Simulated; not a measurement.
# AlBClH₆NSi: single points with varied inputs, part 2 of 2

Gaussian basis; the settings change from run to run. Earlier steps stand in the parts before.

**9. PBEsol/aug-cc-pVDZ**

Options: D4 dispersion.

in.yaml reads:

```yaml
crystal:
  periodic: [false, false, false]
  atoms:
    - {symbol: Si, position_ang: [-1.090866, -0.524492, 1.237354]}
    - {symbol: N, position_ang: [0.358254, 0.406044, 1.186240]}
    - {symbol: Al, position_ang: [1.320516, 0.704350, -0.290911]}
    - {symbol: B, position_ang: [0.537948, -0.157456, -2.075720]}
    - {symbol: Cl, position_ang: [-0.454633, 0.837709, -3.126314]}
    - {symbol: H, position_ang: [-2.282781, 0.269476, 1.646520]}
    - {symbol: H, position_ang: [-1.308514, -1.026358, -0.150510]}
    - {symbol: H, position_ang: [-0.997896, -1.692666, 2.157057]}
    - {symbol: H, position_ang: [0.662004, 0.811579, 2.061488]}
    - {symbol: H, position_ang: [2.631029, 1.590493, -0.149226]}
    - {symbol: H, position_ang: [0.690140, -1.275479, -2.475376]}
basis:
  gaussian: {orbitals: aug-cc-pVDZ}
hamiltonian: {xc: {name: PBEsol}, dispersion: d4}
```

Started as:

```bash
dft run in.yaml --threads 4 --pin off --events-out ev --progress --plain --max-ram 10444MiB
```

Standard output:

```text
Functional definition: PBEsol
  name "PBEsol"
  cite "Perdew et al., Phys. Rev. Lett. 100, 136406 (2008) doi:10.1103/PhysRevLett.100.136406"
  cite "Perdew, Burke & Ernzerhof, Phys. Rev. Lett. 77, 3865 (1996) doi:10.1103/PhysRevLett.77.3865"
  parent pbesol
  exchange = pbesol_x
  correlation = pbesol_c
1797 factors; their error is unknown
mean field evaluation 1: about -29174.4942 eV, gradient 8.2e1 eV
mean field evaluation 2: about -29097.9543 eV, gradient 1.6e2 eV
mean field evaluation 4: about -29188.0953 eV, gradient 2.7e1 eV
mean field evaluation 8: about -29190.2992 eV, gradient 7.7e-2 eV
mean field evaluation 16: about -29190.2263 eV, gradient 9.1e-5 eV
mean field -29190.22625195 eV, -1072.7210289132 hartree, gradient 2.8e-5 eV, S^2 0.000000; 0 other end points of the search recorded, 0 dependent functions left out
reference -29190.22636543 eV, -1072.7210330833 hartree; 31, 31 occupied and 150, 150 virtual orbitals, 1797 factors
Total energy: -29190.32437984 eV, -1072.7246350466 hartree
```

It took 2.6 s on 4 threads of Arm Neoverse V2, shared host; peak memory 0.56 GiB.

**10. HSE06/def2-TZVPD**

This run has multiplicity 3.

Changes to in.yaml since step 9:

```diff
@@ -15,3 +15,5 @@
 basis:
-  gaussian: {orbitals: aug-cc-pVDZ}
-hamiltonian: {xc: {name: PBEsol}, dispersion: d4}
+  gaussian: {orbitals: def2-TZVPD}
+magnetization: {spin_polarized: true, initial_magnetization: 2}
+hamiltonian: {xc: {name: HSE06}}
+output: {forces: true}
```

The command is unchanged.

Standard output:

```text
Functional definition: HSE06
  name "HSE06"
  cite "Heyd, Scuseria & Ernzerhof, J. Chem. Phys. 118, 8207 (2003) doi:10.1063/1.1564060"
  cite "Krukau, Vydrov, Izmaylov & Scuseria, J. Chem. Phys. 125, 224106 (2006) doi:10.1063/1.2404663"
  cite "Heyd & Scuseria, J. Chem. Phys. 120, 7274 (2004) doi:10.1063/1.1668634"
  cite "Ernzerhof & Perdew, J. Chem. Phys. 109, 3313 (1998) doi:10.1063/1.476928"
  cite "Perdew, Burke & Ernzerhof, Phys. Rev. Lett. 77, 3865 (1996) doi:10.1103/PhysRevLett.77.3865"
  parent pbe
  parameter a = 0.25
  parameter omega = 0.11/bohr
  # The whole range is PBE's own exchange, as in plane waves. The composition of these papers is wPBEh.
  exchange = pbe_x - a*pbe_x_sr(omega) + a*exact_x_sr(omega)
  correlation = pbe_c
1548 factors; their error is unknown
197 factors; integrals over basis functions are off by at most 3.1e-6 eV
mean field evaluation 1: about -29236.9375 eV, gradient 4.9e1 eV
mean field evaluation 2: about -29197.8310 eV, gradient 8.8e1 eV
mean field evaluation 4: about -29246.8162 eV, gradient 1.2e1 eV
mean field evaluation 8: about -29247.6925 eV, gradient 1.8e-1 eV
mean field evaluation 16: about -29247.7432 eV, gradient 2.2e-3 eV
mean field -29247.74317033 eV, -1074.8347366773 hartree, gradient 5.1e-5 eV, S^2 2.007281; 0 other end points of the search recorded, 0 dependent functions left out
the calculation of the forces begins
reference -29247.74324497 eV, -1074.8347394201 hartree; 32, 30 occupied and 228, 230 virtual orbitals, 1548 factors
Total energy: -29247.74324497 eV, -1074.8347394201 hartree
Atom 0 at    -1.090866    -0.524492     1.237354 Å, force    -0.434841    -0.327299    -0.180944 eV/Å
Atom 1 at     0.358254     0.406044     1.186240 Å, force     0.250173     0.056555    -0.355453 eV/Å
Atom 2 at     1.320516     0.704350    -0.290911 Å, force    -0.102114    -0.030428     0.457736 eV/Å
Atom 3 at     0.537948    -0.157456    -2.075720 Å, force    -0.533853     0.016908    -1.245693 eV/Å
Atom 4 at    -0.454633     0.837709    -3.126314 Å, force     0.143060     0.430697     0.392644 eV/Å
Atom 5 at    -2.282781     0.269476     1.646520 Å, force     0.050624     0.061281     0.065461 eV/Å
Atom 6 at    -1.308514    -1.026358    -0.150510 Å, force    -0.032464     0.018672     0.166080 eV/Å
Atom 7 at    -0.997896    -1.692666     2.157057 Å, force     0.060393     0.043597     0.060127 eV/Å
Atom 8 at     0.662004     0.811579     2.061488 Å, force     0.102827     0.051693     0.027804 eV/Å
Atom 9 at     2.631029     1.590493    -0.149226 Å, force    -0.056122    -0.030246    -0.164396 eV/Å
Atom 10 at     0.690140    -1.275479    -2.475376 Å, force     0.552314    -0.291428     0.776634 eV/Å
Dipole moment:     0.239490     0.126150     0.398030 e Å
```

It took 11 s on 4 threads of Arm Neoverse V2, shared host; peak memory 1.2 GiB.

Largest force 1.355 eV/Å, dipole 2.31 D, ⟨S²⟩ 2.007.

**11. The runs in one table**

| level | charge | multiplicity | geometry | functions | energy (eV) | time |
| --- | --- | --- | --- | --- | --- | --- |
| wB97X/cc-pVTZ-DK | 0 | 1 | relaxed | 246 | -29332.172 | 7 s |
| RPBE/aug-cc-pVTZ | 0 | 1 | relaxed | 380 | -29262.168 | 6.5 s |
| r2SCAN0/def2-TZVPD | 0 | 1 | relaxed | 260 | -29260.527 | 9 s |
| SPW92/ANO-RCC-VTZP | 0 | 1 | relaxed | 246 | -29210.329 | 4.7 s |
| wB97X-V/cc-pVTZ | 0 | 1 | relaxed | 246 | -29260.017 | 11 s |
| r2SCAN50/def2-mTZVP | 0 | 1 | relaxed | 122 | -29259.265 | 1.5 s |
| B3LYP5/ANO-RCC-VTZP | 1 | 2 | shaken | 246 | -29319.519 | 24 s |
| PBEsol/aug-cc-pVDZ | 0 | 1 | relaxed | 181 | -29190.324 | 2.6 s |
| HSE06/def2-TZVPD | 0 | 3 | relaxed | 260 | -29247.743 | 11 s |

**12. Outcome**

This closing draws on all 2 parts.

| quantity | value |
| --- | --- |
| runs | 9 |
| quickest | r2SCAN50/def2-mTZVP, 1.5 s |
| slowest | B3LYP5/ANO-RCC-VTZP, 24 s |
| spread of total energies, same state and geometry | 141.8 eV |
| dipole, same state and geometry | 1.22 to 1.42 D |

**Reading.** B3LYP5/ANO-RCC-VTZP took 16 times as long as r2SCAN50/def2-mTZVP. The jobs differ in tasks and options as well as level. The totals spread over 142 eV; they can't be compared across methods or bases. Some of these runs are scalar-relativistic and others not, which shifts the totals of all-electron atoms past neon by several eV an atom and more; core potentials, where a basis has them, take the core out of the total altogether. At the PBE0-D4/def2-TZVP geometry and in the same state, the sound runs without point charges leave forces up to 0.54 eV/Å (RPBE/aug-cc-pVTZ). At that geometry and state the dipole changes by 17 % between the lowest and highest value.
